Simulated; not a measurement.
# C₂H₉ClGaP: a spread of methods and bases, part 2 of 2

Gaussian basis; the settings change from run to run. The steps go on from the part before.

## Step 9: SVWN5/def2-mTZVPP

File in.yaml:

```yaml
crystal:
  periodic: [false, false, false]
  atoms:
    - {symbol: C, position_ang: [-1.809337, 1.060336, 0.179316]}
    - {symbol: Ga, position_ang: [0.082412, 0.634794, -0.161765]}
    - {symbol: C, position_ang: [1.621181, 0.829209, 1.050969]}
    - {symbol: P, position_ang: [0.036546, -1.906162, -0.644887]}
    - {symbol: Cl, position_ang: [0.642987, 0.864650, -2.304797]}
    - {symbol: H, position_ang: [-2.155762, 0.626628, 1.120154]}
    - {symbol: H, position_ang: [-1.931530, 2.144381, 0.244588]}
    - {symbol: H, position_ang: [-2.444000, 0.701158, -0.632185]}
    - {symbol: H, position_ang: [2.514757, 0.369509, 0.626062]}
    - {symbol: H, position_ang: [1.422173, 0.382967, 2.027978]}
    - {symbol: H, position_ang: [1.831555, 1.890703, 1.203624]}
    - {symbol: H, position_ang: [-0.258277, -2.992277, 0.211710]}
    - {symbol: H, position_ang: [1.248197, -2.386483, -1.178356]}
    - {symbol: H, position_ang: [-0.814001, -2.248612, -1.713808]}
basis:
  gaussian: {orbitals: def2-mTZVPP}
hamiltonian: {xc: {name: SVWN5}}
output: {forces: true}
```

Command:

```sh
dft run in.yaml --threads 4 --pin off --events-out ev --progress --plain --max-ram 11315MiB
```

The program printed (excerpt; [...] marks lines left out):

```text
Functional definition: SVWN5
  name "SVWN5"
  cite "Dirac, Proc. Camb. Phil. Soc. 26, 376 (1930) doi:10.1017/S0305004100016108"
  cite "Slater, Phys. Rev. 81, 385 (1951) doi:10.1103/PhysRev.81.385"
  cite "Vosko, Wilk & Nusair, Can. J. Phys. 58, 1200 (1980) doi:10.1139/p80-159"
[...]
1774 factors; their error is unknown
[...]
mean field -76235.02689135 eV, -2801.5855643001 hartree, gradient 5.7e-5 eV, S^2 0.000000; 0 other end points of the search recorded, 0 dependent functions left out
[...]
reference -76235.02693549 eV, -2801.5855659221 hartree; 42, 42 occupied and 131, 131 virtual orbitals, 1774 factors
Total energy: -76235.02693549 eV, -2801.5855659221 hartree
Atom 0 at    -1.809337     1.060336     0.179316 Å, force     0.474947    -0.145247    -0.090216 eV/Å
Atom 1 at     0.082412     0.634794    -0.161765 Å, force    -0.030250    -0.073806     0.101084 eV/Å
[...]
Atom 4 at     0.642987     0.864650    -2.304797 Å, force    -0.038724    -0.061318     0.136786 eV/Å
Atom 5 at    -2.155762     0.626628     1.120154 Å, force    -0.057144    -0.132055     0.264858 eV/Å
Atom 6 at    -1.931530     2.144381     0.244588 Å, force     0.003870     0.306723     0.006390 eV/Å
Atom 7 at    -2.444000     0.701158    -0.632185 Å, force    -0.151238    -0.106791    -0.254512 eV/Å
Atom 8 at     2.514757     0.369509     0.626062 Å, force     0.239532    -0.132275    -0.155637 eV/Å
Atom 9 at     1.422173     0.382967     2.027978 Å, force    -0.092542    -0.130280     0.255892 eV/Å
Atom 10 at     1.831555     1.890703     1.203624 Å, force     0.031820     0.304904     0.014362 eV/Å
Atom 11 at    -0.258277    -2.992277     0.211710 Å, force    -0.057543    -0.266790     0.154356 eV/Å
Atom 12 at     1.248197    -2.386483    -1.178356 Å, force     0.243778    -0.117266    -0.129095 eV/Å
Atom 13 at    -0.814001    -2.248612    -1.713808 Å, force    -0.163899    -0.090011    -0.234632 eV/Å
Dipole moment:    -0.165680    -0.756458     0.453515 e Å
```

Run time: 1.7 s. Hardware: 4 threads of Arm Neoverse V2, shared host.

Largest force 0.770 eV/Å, dipole 4.31 D.

## Step 10: r2SCAN50/6-31G

Options: multiplicity 3, D3(BJ) with three-body dispersion, the search for lower states set to off.

Edit in.yaml of step 9 so:

```diff
@@ -18,4 +18,6 @@
 basis:
-  gaussian: {orbitals: def2-mTZVPP}
-hamiltonian: {xc: {name: SVWN5}}
+  gaussian: {orbitals: 6-31G}
+magnetization: {spin_polarized: true, initial_magnetization: 2}
+hamiltonian: {xc: {name: r2SCAN50}, dispersion: d3bjatm}
+scf: {lower_state_search: off}
 output: {forces: true}
```

Launched as before.

The program printed (excerpt; [...] marks lines left out):

```text
Functional definition: r2SCAN50
  name "r2SCAN50"
  cite "Bursch, Neugebauer, Ehlert & Grimme, J. Chem. Phys. 156, 134105 (2022) doi:10.1063/5.0086040"
  cite "Furness, Kaplan, Ning, Perdew & Sun, J. Phys. Chem. Lett. 11, 8208 (2020) doi:10.1021/acs.jpclett.0c02405"
  cite "Furness, Kaplan, Ning, Perdew & Sun, J. Phys. Chem. Lett. 11, 9248 (2020) doi:10.1021/acs.jpclett.0c03077"
  parent r2scan
[...]
1075 factors; integrals over basis functions are off by at most 2.4e-4 eV
[...]
mean field -76388.17026795 eV, -2807.2134795857 hartree, gradient 8.0e-6 eV, S^2 2.010923; 0 other end points of the search recorded, 0 dependent functions left out
[...]
reference -76388.17027882 eV, -2807.2134799852 hartree; 43, 41 occupied and 48, 50 virtual orbitals, 1075 factors
Total energy: -76388.31230825 eV, -2807.2186994706 hartree
[...]
Atom 6 at    -1.931530     2.144381     0.244588 Å, force     0.151409    -0.140363    -0.057096 eV/Å
Atom 7 at    -2.444000     0.701158    -0.632185 Å, force     0.106054     0.055243     0.177582 eV/Å
Atom 8 at     2.514757     0.369509     0.626062 Å, force    -0.169978     0.073902     0.107631 eV/Å
Atom 9 at     1.422173     0.382967     2.027978 Å, force     0.008632     0.079083    -0.299168 eV/Å
Atom 10 at     1.831555     1.890703     1.203624 Å, force    -0.123564    -0.121889    -0.127439 eV/Å
Atom 11 at    -0.258277    -2.992277     0.211710 Å, force    -0.685617    -3.125283     1.849356 eV/Å
Atom 12 at     1.248197    -2.386483    -1.178356 Å, force     1.074649     0.064688     0.522388 eV/Å
Atom 13 at    -0.814001    -2.248612    -1.713808 Å, force    -1.167903     0.220211    -0.057196 eV/Å
Dipole moment:    -0.096301    -0.086882     0.359763 e Å
Checks for a lower state left out: stability, starts, cluster_reference, orbital_swaps, neighbouring_geometries, increment
```

Run time: 11 s. Hardware: 4 threads of Arm Neoverse V2, shared host.

Largest force 3.696 eV/Å, dipole 1.84 D, ⟨S²⟩ 2.011.

## Step 11: The runs in one table

```csv
level,charge,multiplicity,geometry,functions,energy (eV),time
rPW86-PBE/aug-cc-pVDZ,0,1,relaxed,217,-76457.833,16 s
B2GP-PLYP/x2c-TZVPPall,0,1,scaled,320,-76966.118,13 s
r2SCAN/STO-3G,0,1,shaken,55,-75529.491,4.1 s
revPBE/aug-pcseg-2,1,2,shaken,458,-76397.928,98 s
r2SCAN50/STO-3G,0,1,relaxed,55,-75532.259,2.3 s
rPW86-PBE/aug-pcseg-2,0,3,shaken,458,-76456.461,4.6 min
RPBE/aug-cc-pVDZ,-1,2,relaxed,217,-76408.681,31 s
SVWN5/def2-mTZVPP,0,1,relaxed,173,-76235.027,1.7 s
r2SCAN50/6-31G,0,3,relaxed,91,-76388.312,11 s
```

## Step 12: Summary of results

The summary covers parts 1 to 2.

```
                                         quantity                           value
                                             runs                               9
                                         quickest        SVWN5/def2-mTZVPP, 1.7 s
                                          slowest  rPW86-PBE/aug-pcseg-2, 4.6 min
spread of total energies, same state and geometry                        925.6 eV
                  dipole, same state and geometry                  4.22 to 6.28 D
```

**Reading.** rPW86-PBE/aug-pcseg-2 took 167 times as long as SVWN5/def2-mTZVPP. The jobs differ in tasks and options as well as level. Total energies at one charge and spin differ by 926 eV between levels, so only differences within one level mean anything. At the PBE0-D4/def2-TZVP geometry and in the same state, the sound runs without point charges leave forces up to 2.78 eV/Å (r2SCAN50/STO-3G), against 5.6 eV/Å where the atoms were moved. At that geometry and state the dipole changes by 49 % between the lowest and highest value.
